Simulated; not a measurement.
# AsPH (doublet): PBE, BLYP, r2SCAN, B97M-V, PBE0, B3LYP, wB97M-V, B2PLYP over vertical spin and charge gaps, def2-QZVPP, part 2 of 3

Gaussian basis; def2-QZVPP, all electrons in the functionals, frozen cores in the correlation of double hybrids and RPA. The steps go on from the part before.

### 14 B97M-V, charge 0, doublet

File in.yaml:

```yaml
crystal:
  periodic: [false, false, false]
  atoms:
    - {symbol: P, position_ang: [0.000000, 0.025953, 1.499471]}
    - {symbol: As, position_ang: [0.000000, -0.030848, -0.609328]}
    - {symbol: H, position_ang: [0.000000, 1.495455, -0.786227]}
basis:
  gaussian: {orbitals: "def2-QZVPP.json"}
magnetization: {spin_polarized: true, initial_magnetization: 1}
hamiltonian: {xc: {name: B97M-V}}
```

On the command line:

```
$ dft run in.yaml --threads 1 --pin off --events-out ev --progress --plain --max-ram 2393MiB
```

What it wrote, cut to the lines that bear on the results:

```text
Functional definition: B97M-V
  name "B97M-V"
  cite "Mardirossian & Head-Gordon, J. Chem. Phys. 142, 074111 (2015) doi:10.1063/1.4907719"
  cite "Becke, J. Chem. Phys. 107, 8554 (1997) doi:10.1063/1.475007"
  cite "Vydrov & Van Voorhis, J. Chem. Phys. 133, 244103 (2010) doi:10.1063/1.3521275"
  # Of w^i u^j: cxij and so on, Table III.
[...]
  gx(w, u) = cx00 + cx01*u + cx02*u^2 + (cx10 + cx11*u)*w
[...]
  gos(w, u) = cos00 + cos01*u + cos03*u^3 + cos10*w + cos32*w^3*u^2
[...]
      + integral(e_c_pw_mod_opposite_spin*gos(b97_w_opposite, b97_u_opposite)) + vv10(b, c)
895 factors; their error is unknown
[...]
mean field -70133.19911230 eV, -2577.3475293872 hartree, gradient 1.6e-5 eV, S^2 0.779532; 2 other end points of the search recorded, 0 dependent functions left out
reference -70133.19915894 eV, -2577.3475311014 hartree; 25, 24 occupied and 164, 165 virtual orbitals, 895 factors
Total energy: -70133.19915894 eV, -2577.3475311014 hartree
```

It took 33 s on 1 thread of Arm Neoverse V1, shared host; peak memory 0.32 GiB.

From the report: ⟨S²⟩ of the determinant 0.780 (pure doublet: 0.75).

### 15 B97M-V, charge 0, quartet

Changes to in.yaml since step 14:

```diff
@@ -8,3 +8,3 @@
   gaussian: {orbitals: "def2-QZVPP.json"}
-magnetization: {spin_polarized: true, initial_magnetization: 1}
+magnetization: {spin_polarized: true, initial_magnetization: 3}
 hamiltonian: {xc: {name: B97M-V}}
```

The command is unchanged.

What it wrote, cut to the lines that bear on the results:

```text
Functional definition: B97M-V
  name "B97M-V"
  cite "Mardirossian & Head-Gordon, J. Chem. Phys. 142, 074111 (2015) doi:10.1063/1.4907719"
  cite "Becke, J. Chem. Phys. 107, 8554 (1997) doi:10.1063/1.475007"
  cite "Vydrov & Van Voorhis, J. Chem. Phys. 133, 244103 (2010) doi:10.1063/1.3521275"
  # Of w^i u^j: cxij and so on, Table III.
[...]
  gx(w, u) = cx00 + cx01*u + cx02*u^2 + (cx10 + cx11*u)*w
[...]
  gos(w, u) = cos00 + cos01*u + cos03*u^3 + cos10*w + cos32*w^3*u^2
[...]
      + integral(e_c_pw_mod_opposite_spin*gos(b97_w_opposite, b97_u_opposite)) + vv10(b, c)
895 factors; their error is unknown
[...]
mean field -70131.28581669 eV, -2577.2772170705 hartree, gradient 2.1e-5 eV, S^2 3.763187; 5 other end points of the search recorded, 0 dependent functions left out
reference -70131.28586582 eV, -2577.2772188762 hartree; 26, 23 occupied and 163, 166 virtual orbitals, 895 factors
Total energy: -70131.28586582 eV, -2577.2772188762 hartree
```

Run time: 58 s. Hardware: 1 thread of Arm Neoverse V1, shared host; peak memory 0.47 GiB.

From the report: ⟨S²⟩ of the determinant 3.763 (pure quartet: 3.75).

From charge 0, doublet: +1.913 eV.

### 16 B97M-V, charge 1, singlet

Changes to in.yaml since step 15:

```diff
@@ -8,3 +8,4 @@
   gaussian: {orbitals: "def2-QZVPP.json"}
-magnetization: {spin_polarized: true, initial_magnetization: 3}
+total_charge: 1
+magnetization: {spin_polarized: true, initial_magnetization: 0}
 hamiltonian: {xc: {name: B97M-V}}
```

Launched as before.

What it wrote, cut to the lines that bear on the results:

```text
Functional definition: B97M-V
  name "B97M-V"
  cite "Mardirossian & Head-Gordon, J. Chem. Phys. 142, 074111 (2015) doi:10.1063/1.4907719"
  cite "Becke, J. Chem. Phys. 107, 8554 (1997) doi:10.1063/1.475007"
  cite "Vydrov & Van Voorhis, J. Chem. Phys. 133, 244103 (2010) doi:10.1063/1.3521275"
  # Of w^i u^j: cxij and so on, Table III.
[...]
  gx(w, u) = cx00 + cx01*u + cx02*u^2 + (cx10 + cx11*u)*w
[...]
  gos(w, u) = cos00 + cos01*u + cos03*u^3 + cos10*w + cos32*w^3*u^2
[...]
      + integral(e_c_pw_mod_opposite_spin*gos(b97_w_opposite, b97_u_opposite)) + vv10(b, c)
895 factors; their error is unknown
[...]
mean field -70124.40534443 eV, -2577.0243643788 hartree, gradient 2.8e-6 eV, S^2 0.000000; 6 other end points of the search recorded, 0 dependent functions left out
reference -70124.40539531 eV, -2577.0243662486 hartree; 24, 24 occupied and 165, 165 virtual orbitals, 895 factors
Total energy: -70124.40539531 eV, -2577.0243662486 hartree
```

Run time: 89 s. Hardware: 1 thread of Arm Neoverse V1, shared host; peak memory 0.52 GiB.

From the report: ⟨S²⟩ of the determinant 0.000 (pure singlet: 0.00).

From charge 0, doublet: +8.794 eV.

### 17 B97M-V, charge 1, triplet

Changes to in.yaml since step 16:

```diff
@@ -9,3 +9,3 @@
 total_charge: 1
-magnetization: {spin_polarized: true, initial_magnetization: 0}
+magnetization: {spin_polarized: true, initial_magnetization: 2}
 hamiltonian: {xc: {name: B97M-V}}
```

Same command.

What it wrote, cut to the lines that bear on the results:

```text
Functional definition: B97M-V
  name "B97M-V"
  cite "Mardirossian & Head-Gordon, J. Chem. Phys. 142, 074111 (2015) doi:10.1063/1.4907719"
  cite "Becke, J. Chem. Phys. 107, 8554 (1997) doi:10.1063/1.475007"
  cite "Vydrov & Van Voorhis, J. Chem. Phys. 133, 244103 (2010) doi:10.1063/1.3521275"
  # Of w^i u^j: cxij and so on, Table III.
[...]
  gx(w, u) = cx00 + cx01*u + cx02*u^2 + (cx10 + cx11*u)*w
[...]
  gos(w, u) = cos00 + cos01*u + cos03*u^3 + cos10*w + cos32*w^3*u^2
[...]
      + integral(e_c_pw_mod_opposite_spin*gos(b97_w_opposite, b97_u_opposite)) + vv10(b, c)
895 factors; their error is unknown
[...]
mean field -70123.49645495 eV, -2576.9909633063 hartree, gradient 8.8e-6 eV, S^2 2.007985; 12 other end points of the search recorded, 0 dependent functions left out
reference -70123.49650906 eV, -2576.9909652948 hartree; 25, 23 occupied and 164, 166 virtual orbitals, 895 factors
Total energy: -70123.49650906 eV, -2576.9909652948 hartree
```

Run time: 2.4 min. Hardware: 1 thread of Arm Neoverse V1, shared host; peak memory 0.56 GiB.

From the report: ⟨S²⟩ of the determinant 2.008 (pure triplet: 2.00).

From charge 0, doublet: +9.703 eV.

### 18 PBE0, charge 0, doublet

Changes to in.yaml since step 17:

```diff
@@ -8,4 +8,4 @@
   gaussian: {orbitals: "def2-QZVPP.json"}
-total_charge: 1
-magnetization: {spin_polarized: true, initial_magnetization: 2}
-hamiltonian: {xc: {name: B97M-V}}
+magnetization: {spin_polarized: true, initial_magnetization: 1}
+hamiltonian: {xc: {name: PBE0}}
+output: {orbitals: {seedname: orbitals}}
```

Launched as before.

What it wrote, cut to the lines that bear on the results:

```text
Functional definition: PBE0
  name "PBE0"
  cite "Adamo & Barone, J. Chem. Phys. 110, 6158 (1999) doi:10.1063/1.478522"
  cite "Perdew, Burke & Ernzerhof, Phys. Rev. Lett. 77, 3865 (1996) doi:10.1103/PhysRevLett.77.3865"
  parent pbe
[...]
996 factors; their error is unknown
[...]
mean field -70136.00380011 eV, -2577.4505997631 hartree, gradient 2.3e-5 eV, S^2 0.794808; 2 other end points of the search recorded, 0 dependent functions left out
reference -70136.00382446 eV, -2577.4506006580 hartree; 25, 24 occupied and 164, 165 virtual orbitals, 996 factors
Total energy: -70136.00382446 eV, -2577.4506006580 hartree
```

It took 15 s on 1 thread of Arm Neoverse V1, shared host; peak memory 0.45 GiB.

From the report: ⟨S²⟩ of the determinant 0.795 (pure doublet: 0.75).

### 19 PBE0, charge 0, quartet

Changes to in.yaml since step 18:

```diff
@@ -8,3 +8,3 @@
   gaussian: {orbitals: "def2-QZVPP.json"}
-magnetization: {spin_polarized: true, initial_magnetization: 1}
+magnetization: {spin_polarized: true, initial_magnetization: 3}
 hamiltonian: {xc: {name: PBE0}}
```

The command is unchanged.

What it wrote, cut to the lines that bear on the results:

```text
Functional definition: PBE0
  name "PBE0"
  cite "Adamo & Barone, J. Chem. Phys. 110, 6158 (1999) doi:10.1063/1.478522"
  cite "Perdew, Burke & Ernzerhof, Phys. Rev. Lett. 77, 3865 (1996) doi:10.1103/PhysRevLett.77.3865"
  parent pbe
[...]
996 factors; their error is unknown
[...]
mean field -70134.19773658 eV, -2577.3842281528 hartree, gradient 3.3e-5 eV, S^2 3.763423; 1 other end points of the search recorded, 0 dependent functions left out
reference -70134.19776265 eV, -2577.3842291108 hartree; 26, 23 occupied and 163, 166 virtual orbitals, 996 factors
Total energy: -70134.19776265 eV, -2577.3842291108 hartree
```

Run time: 13 s. Hardware: 1 thread of Arm Neoverse V1, shared host; peak memory 0.45 GiB.

From the report: ⟨S²⟩ of the determinant 3.763 (pure quartet: 3.75).

From charge 0, doublet: +1.806 eV.

### 20 PBE0, charge 1, singlet

Changes to in.yaml since step 19:

```diff
@@ -8,3 +8,4 @@
   gaussian: {orbitals: "def2-QZVPP.json"}
-magnetization: {spin_polarized: true, initial_magnetization: 3}
+total_charge: 1
+magnetization: {spin_polarized: true, initial_magnetization: 0}
 hamiltonian: {xc: {name: PBE0}}
```

Same command.

What it wrote, cut to the lines that bear on the results:

```text
Functional definition: PBE0
  name "PBE0"
  cite "Adamo & Barone, J. Chem. Phys. 110, 6158 (1999) doi:10.1063/1.478522"
  cite "Perdew, Burke & Ernzerhof, Phys. Rev. Lett. 77, 3865 (1996) doi:10.1103/PhysRevLett.77.3865"
  parent pbe
[...]
996 factors; their error is unknown
[...]
mean field -70127.08687210 eV, -2577.1229087029 hartree, gradient 3.0e-6 eV, S^2 0.000000; 3 other end points of the search recorded, 0 dependent functions left out
reference -70127.08689843 eV, -2577.1229096706 hartree; 24, 24 occupied and 165, 165 virtual orbitals, 996 factors
Total energy: -70127.08689843 eV, -2577.1229096706 hartree
```

Run time: 29 s. Hardware: 1 thread of Arm Neoverse V1, shared host; peak memory 0.66 GiB.

From the report: ⟨S²⟩ of the determinant 0.000 (pure singlet: 0.00).

From charge 0, doublet: +8.917 eV.

### 21 PBE0, charge 1, triplet

Changes to in.yaml since step 20:

```diff
@@ -9,3 +9,3 @@
 total_charge: 1
-magnetization: {spin_polarized: true, initial_magnetization: 0}
+magnetization: {spin_polarized: true, initial_magnetization: 2}
 hamiltonian: {xc: {name: PBE0}}
```

Launched as before.

What it wrote, cut to the lines that bear on the results:

```text
Functional definition: PBE0
  name "PBE0"
  cite "Adamo & Barone, J. Chem. Phys. 110, 6158 (1999) doi:10.1063/1.478522"
  cite "Perdew, Burke & Ernzerhof, Phys. Rev. Lett. 77, 3865 (1996) doi:10.1103/PhysRevLett.77.3865"
  parent pbe
[...]
996 factors; their error is unknown
[...]
mean field -70126.29473409 eV, -2577.0937981680 hartree, gradient 9.7e-6 eV, S^2 2.008260; 2 other end points of the search recorded, 0 dependent functions left out
reference -70126.29476293 eV, -2577.0937992278 hartree; 25, 23 occupied and 164, 166 virtual orbitals, 996 factors
Total energy: -70126.29476293 eV, -2577.0937992278 hartree
```

Wall time 28 s (1 thread of Arm Neoverse V1, shared host); peak memory 0.66 GiB.

From the report: ⟨S²⟩ of the determinant 2.008 (pure triplet: 2.00).

From charge 0, doublet: +9.709 eV.

### 22 B3LYP, charge 0, doublet

Changes to in.yaml since step 21:

```diff
@@ -8,5 +8,3 @@
   gaussian: {orbitals: "def2-QZVPP.json"}
-total_charge: 1
-magnetization: {spin_polarized: true, initial_magnetization: 2}
-hamiltonian: {xc: {name: PBE0}}
-output: {orbitals: {seedname: orbitals}}
+magnetization: {spin_polarized: true, initial_magnetization: 1}
+hamiltonian: {xc: {name: B3LYP}}
```

Same command.

What it wrote, cut to the lines that bear on the results:

```text
Functional definition: B3LYP
  name "B3LYP"
  cite "Stephens, Devlin, Chabalowski & Frisch, J. Phys. Chem. 98, 11623 (1994) doi:10.1021/j100096a001"
  cite "Becke, Phys. Rev. A 38, 3098 (1988) doi:10.1103/PhysRevA.38.3098"
  cite "Lee, Yang & Parr, Phys. Rev. B 37, 785 (1988) doi:10.1103/PhysRevB.37.785"
  cite "Vosko, Wilk & Nusair, Can. J. Phys. 58, 1200 (1980) doi:10.1139/p80-159"
[...]
962 factors; their error is unknown
[...]
mean field -70148.71167847 eV, -2577.9176056791 hartree, gradient 1.1e-5 eV, S^2 0.770133; 2 other end points of the search recorded, 0 dependent functions left out
reference -70148.71187538 eV, -2577.9176129156 hartree; 25, 24 occupied and 164, 165 virtual orbitals, 962 factors
Total energy: -70148.71187538 eV, -2577.9176129156 hartree
```

It took 14 s on 1 thread of Arm Neoverse V1, shared host; peak memory 0.44 GiB.

From the report: ⟨S²⟩ of the determinant 0.770 (pure doublet: 0.75).

### 23 B3LYP, charge 0, quartet

Changes to in.yaml since step 22:

```diff
@@ -8,3 +8,3 @@
   gaussian: {orbitals: "def2-QZVPP.json"}
-magnetization: {spin_polarized: true, initial_magnetization: 1}
+magnetization: {spin_polarized: true, initial_magnetization: 3}
 hamiltonian: {xc: {name: B3LYP}}
```

Same command.

What it wrote, cut to the lines that bear on the results:

```text
Functional definition: B3LYP
  name "B3LYP"
  cite "Stephens, Devlin, Chabalowski & Frisch, J. Phys. Chem. 98, 11623 (1994) doi:10.1021/j100096a001"
  cite "Becke, Phys. Rev. A 38, 3098 (1988) doi:10.1103/PhysRevA.38.3098"
  cite "Lee, Yang & Parr, Phys. Rev. B 37, 785 (1988) doi:10.1103/PhysRevB.37.785"
  cite "Vosko, Wilk & Nusair, Can. J. Phys. 58, 1200 (1980) doi:10.1139/p80-159"
[...]
962 factors; their error is unknown
[...]
mean field -70146.73487059 eV, -2577.8449593295 hartree, gradient 1.6e-5 eV, S^2 3.759364; 1 other end points of the search recorded, 0 dependent functions left out
reference -70146.73506907 eV, -2577.8449666234 hartree; 26, 23 occupied and 163, 166 virtual orbitals, 962 factors
Total energy: -70146.73506907 eV, -2577.8449666234 hartree
```

Run time: 13 s. Hardware: 1 thread of Arm Neoverse V1, shared host; peak memory 0.44 GiB.

From the report: ⟨S²⟩ of the determinant 3.759 (pure quartet: 3.75).

From charge 0, doublet: +1.977 eV.

### 24 B3LYP, charge 1, singlet

Changes to in.yaml since step 23:

```diff
@@ -8,3 +8,4 @@
   gaussian: {orbitals: "def2-QZVPP.json"}
-magnetization: {spin_polarized: true, initial_magnetization: 3}
+total_charge: 1
+magnetization: {spin_polarized: true, initial_magnetization: 0}
 hamiltonian: {xc: {name: B3LYP}}
```

The command is unchanged.

What it wrote, cut to the lines that bear on the results:

```text
Functional definition: B3LYP
  name "B3LYP"
  cite "Stephens, Devlin, Chabalowski & Frisch, J. Phys. Chem. 98, 11623 (1994) doi:10.1021/j100096a001"
  cite "Becke, Phys. Rev. A 38, 3098 (1988) doi:10.1103/PhysRevA.38.3098"
  cite "Lee, Yang & Parr, Phys. Rev. B 37, 785 (1988) doi:10.1103/PhysRevB.37.785"
  cite "Vosko, Wilk & Nusair, Can. J. Phys. 58, 1200 (1980) doi:10.1139/p80-159"
[...]
962 factors; their error is unknown
[...]
mean field -70139.88895686 eV, -2577.5933766404 hartree, gradient 2.1e-6 eV, S^2 0.000000; 3 other end points of the search recorded, 0 dependent functions left out
reference -70139.88915793 eV, -2577.5933840296 hartree; 24, 24 occupied and 165, 165 virtual orbitals, 962 factors
Total energy: -70139.88915793 eV, -2577.5933840296 hartree
```

Run time: 29 s. Hardware: 1 thread of Arm Neoverse V1, shared host; peak memory 0.65 GiB.

From the report: ⟨S²⟩ of the determinant 0.000 (pure singlet: 0.00).

From charge 0, doublet: +8.823 eV.

### 25 B3LYP, charge 1, triplet

Changes to in.yaml since step 24:

```diff
@@ -9,3 +9,3 @@
 total_charge: 1
-magnetization: {spin_polarized: true, initial_magnetization: 0}
+magnetization: {spin_polarized: true, initial_magnetization: 2}
 hamiltonian: {xc: {name: B3LYP}}
```

Same command.

What it wrote, cut to the lines that bear on the results:

```text
Functional definition: B3LYP
  name "B3LYP"
  cite "Stephens, Devlin, Chabalowski & Frisch, J. Phys. Chem. 98, 11623 (1994) doi:10.1021/j100096a001"
  cite "Becke, Phys. Rev. A 38, 3098 (1988) doi:10.1103/PhysRevA.38.3098"
  cite "Lee, Yang & Parr, Phys. Rev. B 37, 785 (1988) doi:10.1103/PhysRevB.37.785"
  cite "Vosko, Wilk & Nusair, Can. J. Phys. 58, 1200 (1980) doi:10.1139/p80-159"
[...]
962 factors; their error is unknown
[...]
mean field -70138.96388359 eV, -2577.5593808246 hartree, gradient 1.0e-5 eV, S^2 2.006018; 2 other end points of the search recorded, 0 dependent functions left out
reference -70138.96409008 eV, -2577.5593884129 hartree; 25, 23 occupied and 164, 166 virtual orbitals, 962 factors
Total energy: -70138.96409008 eV, -2577.5593884129 hartree
```

Wall time 27 s (1 thread of Arm Neoverse V1, shared host); peak memory 0.65 GiB.

From the report: ⟨S²⟩ of the determinant 2.006 (pure triplet: 2.00).

From charge 0, doublet: +9.748 eV.

[end of part 2 of 3]
